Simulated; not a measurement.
# Ag: alloying with Au, part 2 of 4

Do Ag and Au mix on the Ag sites of Ag? Both end members and a few ordered cells of 6 atoms are relaxed.

DFT PBE, scalar-relativistic, plane waves, PAW.

## Step 6: x = 0.500: Au on atoms 1 3 6

Contents of input.yaml:

```yaml
crystal:
  lattice:
    - [0.0, 3.3023158178, -3.3023158178]
    - [3.3023158178, -3.3023158178, 0.0]
    - [-3.3023158178, -3.3023158178, -3.3023158178]
  atoms:
    - { symbol: Au, position: [0.6666666667, 0.3333333333, 0.8333333333] }
    - { symbol: Ag, position: [0.3333333333, 0.6666666667, 0.6666666667] }
    - { symbol: Au, position: [0.0, 0.0, 0.5] }
    - { symbol: Ag, position: [0.6666666667, 0.3333333333, 0.3333333333] }
    - { symbol: Ag, position: [0.3333333333, 0.6666666667, 0.1666666667] }
    - { symbol: Au, position: [0.0, 0.0, 0.0] }
basis:
  ecutwfc: 420
kpoints:
  mp_grid: { grid: [12, 12, 6] }
hamiltonian:
  xc: pbe
scf:
  occupations: { method: gaussian, width: 0.1 }
output:
  forces: true
  stress: true
  eigenvalues: true
  write_density: true
  write_potential: true
  elf: true
  volumetric_format: npy
relax:
  adjacent_minimum: "off"
  f_tol: 0.015
  max_steps: 60
  cell: { stress_tol: 0.15 }
```

Command:

```bash
> dft run input.yaml --threads 1 --pin off --max-ram 2560MiB --backend cpu --events-out ev --progress --plain --runs-dir out
```

Standard output:

```text
Warning: RAYON_NUM_THREADS=1 ignored (pool sized by the plan → 1); use --threads N
Engine: dft, aarch64-unknown-linux-gnu
Pseudopotentials: kind: paw
Pseudopotential: Au, paw, valence charge 19, recommended cutoff 420 eV (normal), Au.paw
Pseudopotential: Ag, paw, valence charge 19, recommended cutoff 420 eV (normal), Ag.paw
Functional definition: PBE
  parameter kappa = 0.804
  parameter beta = 0.06672455060314922
  exchange = pbe_x(kappa = kappa, mu = beta*pi^2/3)
  correlation = pbe_c(beta = beta)
Crystal: 6 atoms, lattice volume = 108.038 Å³
Basis set: ecut = 420 eV, 2149 PW (Γ), exchange–correlation on 64×64×80 points (8 copies of the dense FFT grid, shifted against one another)
Bands: 69, of which v1, the nominal top of the filled ones, is band 57 counted from 1 (56 counted from 0)
Symmetry: 6 space group operations
Space group: P3m1 (ITA 156), of the structure as read, at distance tolerance 4.8e-5 Å
k-points: 100 of 864 (time reversal used)
Non-local potential: Au, projectors of the file, l = 0: 3, l = 1: 2, l = 2: 2, l = 3: 1
Non-local potential: Ag, projectors of the file, l = 0: 3, l = 1: 2, l = 2: 2, l = 3: 1
PAW form: soft (Blöchl's): semilocal exchange-correlation on the pseudo side does not see the compensation charge
PAW one-centre angular grid: Au, 590 points (default); XC on 64 Gauss nodes
PAW one-centre angular grid: Ag, 590 points (default); XC on 64 Gauss nodes
Initial density: superposition of atomic densities (neutral atoms: chi_scale 0, normalization atom), corrected by the library's trained network
Initial wavefunctions: pseudopotential atomic-orbital guess
Functional: x = pbe(κ = 0.804, μ = 0.2195149727645171), c = pbe(β = 0.06672455060314922)
SCF iter   1: F=—  HF=-62219.758539 eV  |F-HF|=—  |Δ(HF+E_count)|=         —  Δρ=2.15e-3  dr2=3.30e-3  ethr=1.77e-3  ⟨swp⟩=5.2  Hψ=21365  notcnv=0  defer=177
preconditioner: auto → Kerker (q_TF=auto, 2.753 Å⁻¹)  [metal: Δε(μ)=0.027 eV  Ē_g=10.410 eV  σ=0.100 eV  W_gap=0.15  n_scr=40 (ndim 8)  ℏωp=29.0 eV  f_vac=0.000  D(μ)=2.44/eV (n_scr^D=20)]
SCF iter   2: F=—  HF=-62219.761585 eV  |F-HF|=—  |Δ(HF+E_count)|=   3.05e-3  Δρ=1.07e-3  dr2=5.80e-4  ethr=2.89e-6  ⟨swp⟩=2.0  Hψ=11267  notcnv=0  defer=216
SCF iter   3: F=—  HF=-62219.761759 eV  |F-HF|=—  |Δ(HF+E_count)|=   1.74e-4  Δρ=2.99e-4  dr2=6.55e-5  ethr=5.09e-7  ⟨swp⟩=2.0  Hψ=9726  notcnv=0  defer=216
SCF iter   4: F=—  HF=-62219.761803 eV  |F-HF|=—  |Δ(HF+E_count)|=   4.38e-5  Δρ=7.29e-5  dr2=5.79e-6  ethr=5.74e-8  ⟨swp⟩=2.0  Hψ=9675  notcnv=0  defer=216
SCF iter   5: F=—  HF=-62219.761802 eV  |F-HF|=—  |Δ(HF+E_count)|=   8.83e-7  Δρ=2.87e-5  dr2=1.55e-6  ethr=5.07e-9  ⟨swp⟩=2.0  Hψ=10548  notcnv=0  defer=216
SCF iter   6: F=—  HF=-62219.761801 eV  |F-HF|=—  |Δ(HF+E_count)|=   2.82e-7  Δρ=9.39e-6  dr2=1.27e-7  ethr=1.36e-9  ⟨swp⟩=2.1  Hψ=8819  notcnv=0  defer=216
SCF iter   7: F=-62219.761801 eV  HF=-62219.761801 eV  |F-HF|=9.95e-9  |Δ(HF+E_count)|=   1.15e-8  Δρ=3.19e-6  dr2=1.45e-8  ethr=8.77e-11  ⟨swp⟩=12.7  Hψ=46247  notcnv=0
SCF 1 converged in 7 iterations: F = -62219.761801 eV  dr2 = 1.45e-8
relax step   1: F+E_penalty+E_count = -62219.76180139 eV  Δ(F+E_penalty+E_count) = +0.000e0 eV  max|allowed force component| = 4.700e-2 eV/Å  Δτ_max = 0.0000 Å  P = -0.193 GPa  Ω = 108.038 Å³  (7 SCF iters, dr2 threshold 1.00e-7 eV, accepted)
[... 13 lines left out ...]
relax step   2: F+E_penalty+E_count = -62219.76552535 eV  Δ(F+E_penalty+E_count) = -3.724e-3 eV  max|allowed force component| = 5.598e-2 eV/Å  Δτ_max = 0.0236 Å  P = +0.405 GPa  Ω = 107.533 Å³  energy of the carried Pulay correction = +1.897e-4 eV  (6 SCF iters, dr2 threshold 6.00e-7 eV, accepted)
[... 21 lines left out ...]
relax step   4: F+E_penalty+E_count = -62219.76674072 eV  Δ(F+E_penalty+E_count) = -3.613e-4 eV  max|allowed force component| = 3.428e-3 eV/Å  Δτ_max = 0.0022 Å  P = +0.007 GPa  Ω = 107.935 Å³  energy of the carried Pulay correction = +3.871e-5 eV  (6 SCF iters, dr2 threshold 1.94e-7 eV, accepted)
[... 9 lines left out ...]
relax step   5: F+E_penalty+E_count = -62219.76670009 eV  Δ(F+E_penalty+E_count) = +4.063e-5 eV  max|allowed force component| = 3.451e-3 eV/Å  Δτ_max = 0.0000 Å  P = +0.007 GPa  Ω = 107.935 Å³  stress off target by 8.59e-3 GPa  SCF on the basis re-selected at this cell (its energy is not comparable with the rows above)  (5 SCF iters)
[... 1 line left out ...]
SCF converged after 5 iterations
Free energy (F): -62219.766700 eV
Harris-Foulkes:  -62219.766700 eV  (|F-HF|=7.28e-11)
Internal energy: -62219.754458 eV  (E = F + TS)
E sigma→0 (E₀):  -62219.760579 eV
Entropy (-TS):   -0.012242 eV (-2.040 meV/atom)
Fermi energy:    17.672783 eV
--- Per-component energies (eV) ---
  E_band       = -1451.531411
  E_kinetic    = 3393.736736
  E_local      = -12184.050753  (includes V_loc(G=0)·N_el)
  E_nonlocal   = 462.977208
  E_hartree    = 5362.213811
  E_xc         = -1237.256126
  E_vxc        = -1528.470248  (∫ρ·V_xc dr)
  E_paw        = -40826.634224  (= ΣΔE_a)
  E_vpaw       = -2320.157183  (= ΣTr[D̂ρ^β])
  E_aug_tail   = 0.005262  (compensation charges beyond the density's cutoff)
  E_ewald      = -17190.746371
  E_smearing   = -0.012242  (= −TS)
  E_closure    = 0.000000  (closes the sum)
  Σ components = -62219.766700   (vs F -62219.766700, Δ=0.00e0)
--- Forces (eV/Å), atoms counted from 1 ---
  atom   1  Au    -0.00197800    -0.00197800    -0.00197800
  atom   2  Ag     0.00137474     0.00137474     0.00137474
  atom   3  Au     0.00345122     0.00345122     0.00345122
  atom   4  Ag     0.00013545     0.00013545     0.00013545
  atom   5  Ag    -0.00135134    -0.00135134    -0.00135134
  atom   6  Au    -0.00163100    -0.00163100    -0.00163100
  max |Σ_I F_I| component: 1.07e-6 eV/Å
--- Stress (GPa, compression-positive) ---
        0.007388       0.000601       0.000601
        0.000601       0.007388       0.000601
        0.000601       0.000601       0.007388
  P = ⅓ Tr σ = 0.0074 GPa (0.074 kbar)
--- Band table (eV; the first three rows and the last of 100) ---
[... 4 lines left out ...]
--- Relaxed structure (4 steps of the walk, 4 accepted, 1 SCFs on fresh bases) ---
  F+E_penalty+E_count = -62219.76670009 eV   max|allowed force component| = 3.451e-3 eV/Å   (the final SCF, on the basis selected at the relaxed cell)
  cell:  # Å, volume = 107.9348 Å³
    - [-1.734723475976807e-18, 3.314079234767776, -3.314079234767776]
    - [3.314079234767776, -3.314079234767776, 6.938893903907228e-18]
    - [-3.2757782342019413, -3.2757782342019413, -3.2757782342019413]
  atoms:
    - { symbol: Au, position: [0.6666666666666665, 0.33333333333333326, 0.8381382963002719] }
    - { symbol: Ag, position: [0.3333333333333333, 0.6666666666666666, 0.6643537658620008] }
    - { symbol: Au, position: [5.551115123125783e-17, 2.7755575615628914e-17, 0.496530737556407] }
    - { symbol: Ag, position: [0.6666666666666665, 0.33333333333333326, 0.3385060693847473] }
    - { symbol: Ag, position: [0.33333333333333326, 0.6666666666666666, 0.16435545344632332] }
    - { symbol: Au, position: [4.336808689942018e-19, 5.421010862427522e-19, -0.0018843225497505397] }
```

Wall time 7.1 min (1 thread of Arm Neoverse V2, shared host); peak memory 0.74 GiB.

The steps of the relaxation:

```
step  energy from step 1 (eV/cell)  largest force component (eV/Å)  pressure (GPa)  volume (Å³)
   1                        0.0000                          0.0470           -0.19       108.04
   2                       -0.0037                          0.0560            0.41       107.53
   3                       -0.0046                          0.0108           -0.26       108.20
   4                       -0.0049                          0.0034            0.01       107.93
   5                       -0.0049                          0.0035            0.01       107.93
```

Step 1 is the start. Step 5 repeats the geometry before it on a plane-wave basis chosen anew for that cell, so its energy need not be comparable with the rows above.

|  | before | after | change |
| --- | --- | --- | --- |
| a (Å) | 4.670 | 4.687 | +0.4 % |
| b (Å) | 4.670 | 4.687 | +0.4 % |
| c (Å) | 5.720 | 5.674 | -0.8 % |
| volume (Å³/atom) | 18.01 | 17.99 | -0.1 % |
| shortest distance (Å) | 2.860 | 2.828 | -1.1 % |
| space group (0.01 Å) | P3m1 | P3m1 | same |

The run keeps the 6 symmetry operations of the start, so it could not have lowered the symmetry.

Density in a lattice plane of the grid's cell (edges 4.69 and 5.67 Å, at 0.333 of the third edge), which holds Au and Ag.

Ten even steps from '0' (0.13 e/Å³) to '9' (19.42 e/Å³):
```
00000000000012210000
00000000000245431000
00000000001357642000
00000000001246642000
00000000000123321000
00000000000001100000
00000000000000000000
00000000000000000000
00000000000000000000
00000000000000000000
00000000000012210000
00000000000246631000
00000000001379962000
00000000000368852000
00000000000134321000
00000000000001100000
00000000000000000000
00000000000000000000
00000000000000000000
00000000000000000000
```
Columns run along the first of these edges and rows up along the second, over one cell in 20 and 20 even steps from the bottom left corner. Atoms in the plane (fractional): Au at (0.67, 0.84), Ag at (0.67, 0.34).

ELF in the same plane.

Ten even steps from '0' (0.13) to '9' (0.83):
```
01111100113455554211
00000000124567765321
00000001124678865421
00000000124678765421
00000000123566654311
00000000012344443210
00000000001122221100
00000000000011110000
00111000000000000000
01111110000122211000
01111110001355543100
00111100013578764200
00000000014689975310
00000000013679875310
00000000002466654100
00000000001233331000
00000000000001100000
00000000000000000000
00111100001111111100
01111110011233332110
```
Columns run along the first of these edges and rows up along the second, over one cell in 20 and 20 even steps from the bottom left corner. Atoms in the plane (fractional): Au at (0.67, 0.84), Ag at (0.67, 0.34).

Both are smooth fields of the valence electrons: close to the nuclei they are not physical.

## Step 7: Changing settings: structure, n_extra_bands 16, spin_polarized true

Contents of input.yaml:

```yaml
crystal:
  lattice:
    - [0.0, 3.3140792348, -3.3140792348]
    - [3.3140792348, -3.3140792348, 0.0]
    - [-3.2757782342, -3.2757782342, -3.2757782342]
  atoms:
    - { symbol: Au, position: [0.6666666667, 0.3333333333, 0.8381382963], spin: 0.2 }
    - { symbol: Ag, position: [0.3333333333, 0.6666666667, 0.6643537659], spin: 0.2 }
    - { symbol: Au, position: [0.0, 0.0, 0.4965307376], spin: 0.2 }
    - { symbol: Ag, position: [0.6666666667, 0.3333333333, 0.3385060694], spin: 0.2 }
    - { symbol: Ag, position: [0.3333333333, 0.6666666667, 0.1643554534], spin: 0.2 }
    - { symbol: Au, position: [0.0, 0.0, -0.0018843225], spin: 0.2 }
basis:
  ecutwfc: 420
kpoints:
  mp_grid: { grid: [12, 12, 6] }
hamiltonian:
  xc: pbe
scf:
  occupations: { method: gaussian, width: 0.1 }
  n_extra_bands: 16
output:
  forces: true
  eigenvalues: true
  stress: true
magnetization:
  spin_polarized: true
```

Command:

```bash
> dft run input.yaml --threads 1 --pin off --max-ram 2560MiB --backend cpu --events-out ev --progress --plain --runs-dir out
```

Standard output, cut to the lines that bear on the results:

```text
Warning: RAYON_NUM_THREADS=1 ignored (pool sized by the plan → 1); use --threads N
scf.n_extra_bands = 16 over 57 filled bands (N_el = 114.0): the run solves 73 bands
[...]
Pseudopotentials: kind: paw
Pseudopotential: Au, paw, valence charge 19, recommended cutoff 420 eV (normal), Au.paw
Pseudopotential: Ag, paw, valence charge 19, recommended cutoff 420 eV (normal), Ag.paw
Functional definition: PBE
[...]
Crystal: 6 atoms, lattice volume = 107.935 Å³
Basis set: ecut = 420 eV, 2125 PW (Γ), exchange–correlation on 64×64×80 points (8 copies of the dense FFT grid, shifted against one another)
[...]
WARN: the starting moments were not kept: the SCF closed with an absolute magnetisation of 5.9e-6 μB, where they sum to 1.2 μB in size (6 sites). That is at most 0.1 of that sum. Measured as dr2_m measures the in/out step, that magnetisation stands 1.3e-12 eV from none, at or under the [...]
Fermi energy:    17.672782 eV
[...]
--- Forces (eV/Å), atoms counted from 1 ---
  atom   1  Au    -0.00197527    -0.00197527    -0.00197527
  atom   2  Ag     0.00138216     0.00138216     0.00138216
  atom   3  Au     0.00346102     0.00346102     0.00346102
  atom   4  Ag     0.00013409     0.00013409     0.00013409
  atom   5  Ag    -0.00135851    -0.00135851    -0.00135851
  atom   6  Au    -0.00163914    -0.00163914    -0.00163914
[...]
--- Stress (GPa, compression-positive) ---
        0.007371       0.000599       0.000599
        0.000599       0.007371       0.000599
        0.000599       0.000599       0.007371
  P = ⅓ Tr σ = 0.0074 GPa (0.074 kbar)
--- Band table (eV; the first three rows and the last of 200) ---
[...]
```

Run time: 3.4 min. Hardware: 1 thread of Arm Neoverse V2, shared host; peak memory 1.1 GiB.

| run | ending | energy change | pressure (GPa) | gap (eV) | force (eV/Å) | cycles | time |
| --- | --- | --- | --- | --- | --- | --- | --- |
| step 6 | converged | 0 | 0.0 | 0.00 | 0.01 | - | 7.1 min |
| variant | converged | 0.0 meV/atom | 0.0 | 0.00 | 0.01 | 13 | 3.4 min |


## Step 8: 2 of 6 sites taken by Au (atoms 2 5)

Contents of input.yaml:

```yaml
crystal:
  lattice:
    - [0.0, 3.3026100243, -3.3026100243]
    - [3.3026100243, -3.3026100243, 0.0]
    - [-3.3026100243, -3.3026100243, -3.3026100243]
  atoms:
    - { symbol: Ag, position: [0.6666666667, 0.3333333333, 0.8333333333] }
    - { symbol: Au, position: [0.3333333333, 0.6666666667, 0.6666666667] }
    - { symbol: Ag, position: [0.0, 0.0, 0.5] }
    - { symbol: Ag, position: [0.6666666667, 0.3333333333, 0.3333333333] }
    - { symbol: Au, position: [0.3333333333, 0.6666666667, 0.1666666667] }
    - { symbol: Ag, position: [0.0, 0.0, 0.0] }
basis:
  ecutwfc: 420
kpoints:
  mp_grid: { grid: [12, 12, 6] }
hamiltonian:
  xc: pbe
scf:
  occupations: { method: gaussian, width: 0.1 }
output:
  forces: true
  stress: true
  eigenvalues: true
relax:
  adjacent_minimum: "off"
  f_tol: 0.015
  max_steps: 60
  cell: { stress_tol: 0.15 }
```

Command:

```bash
> dft run input.yaml --threads 1 --pin off --max-ram 2560MiB --backend cpu --events-out ev --progress --plain --runs-dir out
```

Standard output:

```text
Warning: RAYON_NUM_THREADS=1 ignored (pool sized by the plan → 1); use --threads N
Engine: dft, aarch64-unknown-linux-gnu
Pseudopotentials: kind: paw
Pseudopotential: Ag, paw, valence charge 19, recommended cutoff 420 eV (normal), Ag.paw
Pseudopotential: Au, paw, valence charge 19, recommended cutoff 420 eV (normal), Au.paw
Functional definition: PBE
  parameter kappa = 0.804
  parameter beta = 0.06672455060314922
  exchange = pbe_x(kappa = kappa, mu = beta*pi^2/3)
  correlation = pbe_c(beta = beta)
Crystal: 6 atoms, lattice volume = 108.067 Å³
Basis set: ecut = 420 eV, 2149 PW (Γ), exchange–correlation on 64×64×80 points (8 copies of the dense FFT grid, shifted against one another)
Bands: 69, of which v1, the nominal top of the filled ones, is band 57 counted from 1 (56 counted from 0)
Symmetry: 24 space group operations
Space group: P-3m1 (ITA 164), of the structure as read, at distance tolerance 4.8e-5 Å
k-points: 100 of 864
Non-local potential: Ag, projectors of the file, l = 0: 3, l = 1: 2, l = 2: 2, l = 3: 1
Non-local potential: Au, projectors of the file, l = 0: 3, l = 1: 2, l = 2: 2, l = 3: 1
PAW form: soft (Blöchl's): semilocal exchange-correlation on the pseudo side does not see the compensation charge
PAW one-centre angular grid: Ag, 590 points (default); XC on 64 Gauss nodes
PAW one-centre angular grid: Au, 590 points (default); XC on 64 Gauss nodes
Initial density: superposition of atomic densities (neutral atoms: chi_scale 0, normalization atom), corrected by the library's trained network
Initial wavefunctions: pseudopotential atomic-orbital guess
Functional: x = pbe(κ = 0.804, μ = 0.2195149727645171), c = pbe(β = 0.06672455060314922)
SCF iter   1: F=—  HF=-56660.958747 eV  |F-HF|=—  |Δ(HF+E_count)|=         —  Δρ=1.70e-3  dr2=1.17e-3  ethr=1.77e-3  ⟨swp⟩=5.1  Hψ=21292  notcnv=0  defer=179
preconditioner: auto → Kerker (q_TF=auto, 2.753 Å⁻¹)  [metal: Δε(μ)=0.011 eV  Ē_g=10.463 eV  σ=0.100 eV  W_gap=0.06  n_scr=40 (ndim 8)  ℏωp=29.0 eV  f_vac=0.000  D(μ)=2.75/eV (n_scr^D=20)]
SCF iter   2: F=—  HF=-56660.961764 eV  |F-HF|=—  |Δ(HF+E_count)|=   3.02e-3  Δρ=9.52e-4  dr2=3.90e-4  ethr=1.03e-6  ⟨swp⟩=2.8  Hψ=14287  notcnv=0  defer=222
SCF iter   3: F=—  HF=-56660.961964 eV  |F-HF|=—  |Δ(HF+E_count)|=   2.00e-4  Δρ=1.45e-4  dr2=3.60e-5  ethr=3.42e-7  ⟨swp⟩=2.0  Hψ=11408  notcnv=0  defer=222
SCF iter   4: F=—  HF=-56660.961949 eV  |F-HF|=—  |Δ(HF+E_count)|=   1.56e-5  Δρ=6.63e-5  dr2=6.07e-6  ethr=3.16e-8  ⟨swp⟩=2.5  Hψ=9169  notcnv=0  defer=222
SCF iter   5: F=—  HF=-56660.961948 eV  |F-HF|=—  |Δ(HF+E_count)|=   8.11e-7  Δρ=1.68e-5  dr2=2.67e-7  ethr=5.32e-9  ⟨swp⟩=2.1  Hψ=9645  notcnv=0  defer=222
SCF iter   6: F=-56660.961948 eV  HF=-56660.961948 eV  |F-HF|=1.68e-8  |Δ(HF+E_count)|=   1.57e-8  Δρ=7.03e-6  dr2=4.36e-8  ethr=8.77e-11  ⟨swp⟩=9.1  Hψ=31390  notcnv=0
SCF 1 converged in 6 iterations: F = -56660.961948 eV  dr2 = 4.36e-8
relax step   1: F+E_penalty+E_count = -56660.96194783 eV  Δ(F+E_penalty+E_count) = +0.000e0 eV  max|allowed force component| = 1.329e-2 eV/Å  Δτ_max = 0.0000 Å  P = -0.294 GPa  Ω = 108.067 Å³  (6 SCF iters, dr2 threshold 1.00e-7 eV, accepted)
[... 12 lines left out ...]
relax step   2: F+E_penalty+E_count = -56660.96577053 eV  Δ(F+E_penalty+E_count) = -3.823e-3 eV  max|allowed force component| = 1.890e-3 eV/Å  Δτ_max = 0.0125 Å  P = +0.504 GPa  Ω = 107.297 Å³  energy of the carried Pulay correction = +2.962e-4 eV  (5 SCF iters, dr2 threshold 6.00e-7 eV, accepted)
[... 19 lines left out ...]
relax step   4: F+E_penalty+E_count = -56660.96633031 eV  Δ(F+E_penalty+E_count) = +6.033e-5 eV  max|allowed force component| = 3.246e-4 eV/Å  Δτ_max = 0.0000 Å  P = -0.069 GPa  Ω = 107.915 Å³  stress off target by 8.67e-2 GPa  SCF on the basis re-selected at this cell (its energy is not comparable with the rows above)  (5 SCF iters)
[... 1 line left out ...]
SCF converged after 5 iterations
Free energy (F): -56660.966330 eV
Harris-Foulkes:  -56660.966330 eV  (|F-HF|=5.82e-11)
Internal energy: -56660.952798 eV  (E = F + TS)
E sigma→0 (E₀):  -56660.959564 eV
Entropy (-TS):   -0.013532 eV (-2.255 meV/atom)
Fermi energy:    17.200735 eV
--- Per-component energies (eV) ---
  E_band       = -1474.428149
  E_kinetic    = 3316.449045
  E_local      = -12675.037181  (includes V_loc(G=0)·N_el)
  E_nonlocal   = 468.801301
  E_hartree    = 5636.932282
  E_xc         = -1194.210529
  E_vxc        = -1488.267064  (∫ρ·V_xc dr)
  E_paw        = -35022.017051  (= ΣΔE_a)
  E_vpaw       = -2370.242986  (= ΣTr[D̂ρ^β])
  E_aug_tail   = 0.004120  (compensation charges beyond the density's cutoff)
  E_ewald      = -17191.874786
  E_smearing   = -0.013532  (= −TS)
  E_closure    = 0.000000  (closes the sum)
  Σ components = -56660.966330   (vs F -56660.966330, Δ=0.00e0)
--- Forces (eV/Å), atoms counted from 1 ---
  atom   1  Ag    -0.00032462    -0.00032462    -0.00032462
  atom   2  Au     0.00000000     0.00000000     0.00000000
  atom   3  Ag     0.00032462     0.00032462     0.00032462
  atom   4  Ag    -0.00032462    -0.00032462    -0.00032462
  atom   5  Au     0.00000000     0.00000000     0.00000000
  atom   6  Ag     0.00032462     0.00032462     0.00032462
  max |Σ_I F_I| component: 9.22e-18 eV/Å
--- Stress (GPa, compression-positive) ---
       -0.068896       0.017764       0.017764
        0.017764      -0.068896       0.017764
        0.017764       0.017764      -0.068896
  P = ⅓ Tr σ = -0.0689 GPa (-0.689 kbar)
--- Band table (eV; the first three rows and the last of 100) ---
[... 4 lines left out ...]
--- Relaxed structure (3 steps of the walk, 3 accepted, 1 SCFs on fresh bases) ---
  F+E_penalty+E_count = -56660.96633031 eV   max|allowed force component| = 3.246e-4 eV/Å   (the final SCF, on the basis selected at the relaxed cell)
  cell:  # Å, volume = 107.9145 Å³
    - [0.0, 3.315984944194763, -3.315984944194763]
    - [3.315984944194763, -3.315984944194763, 0.0]
    - [-3.271398949631709, -3.271398949631709, -3.271398949631709]
  atoms:
    - { symbol: Ag, position: [0.6666666666666665, 0.33333333333333326, 0.8303136975188508] }
    - { symbol: Au, position: [0.3333333333333333, 0.6666666666666666, 0.6666666666666665] }
    - { symbol: Ag, position: [5.551115123125783e-17, 2.7755575615628914e-17, 0.5030196358144824] }
    - { symbol: Ag, position: [0.6666666666666665, 0.33333333333333326, 0.3303136975188508] }
    - { symbol: Au, position: [0.33333333333333326, 0.6666666666666665, 0.16666666666666663] }
    - { symbol: Ag, position: [0.0, 0.0, 0.0030196358144824334] }
```

Wall time 2.7 min (1 thread of Arm Neoverse V2, shared host); peak memory 0.74 GiB.

The steps of the relaxation:

| step | energy from step 1 (eV/cell) | largest force component (eV/Å) | pressure (GPa) | volume (Å³) |
| --- | --- | --- | --- | --- |
| 1 | 0.0000 | 0.0133 | -0.29 | 108.07 |
| 2 | -0.0038 | 0.0019 | 0.50 | 107.30 |
| 3 | -0.0044 | 0.0003 | -0.07 | 107.91 |
| 4 | -0.0044 | 0.0003 | -0.07 | 107.91 |

Step 1 is the start. Step 4 repeats the geometry before it on a plane-wave basis chosen anew for that cell, so its energy need not be comparable with the rows above.

|  | before | after | change |
| --- | --- | --- | --- |
| a (Å) | 4.671 | 4.690 | +0.4 % |
| b (Å) | 4.671 | 4.690 | +0.4 % |
| c (Å) | 5.720 | 5.666 | -0.9 % |
| volume (Å³/atom) | 18.01 | 17.99 | -0.1 % |
| shortest distance (Å) | 2.860 | 2.833 | -0.9 % |
| space group (0.01 Å) | P-3m1 | P-3m1 | same |

Forces and stress were held to the start's 24 operations: a distortion of lower symmetry was not tested.

[end of part 2 of 4]
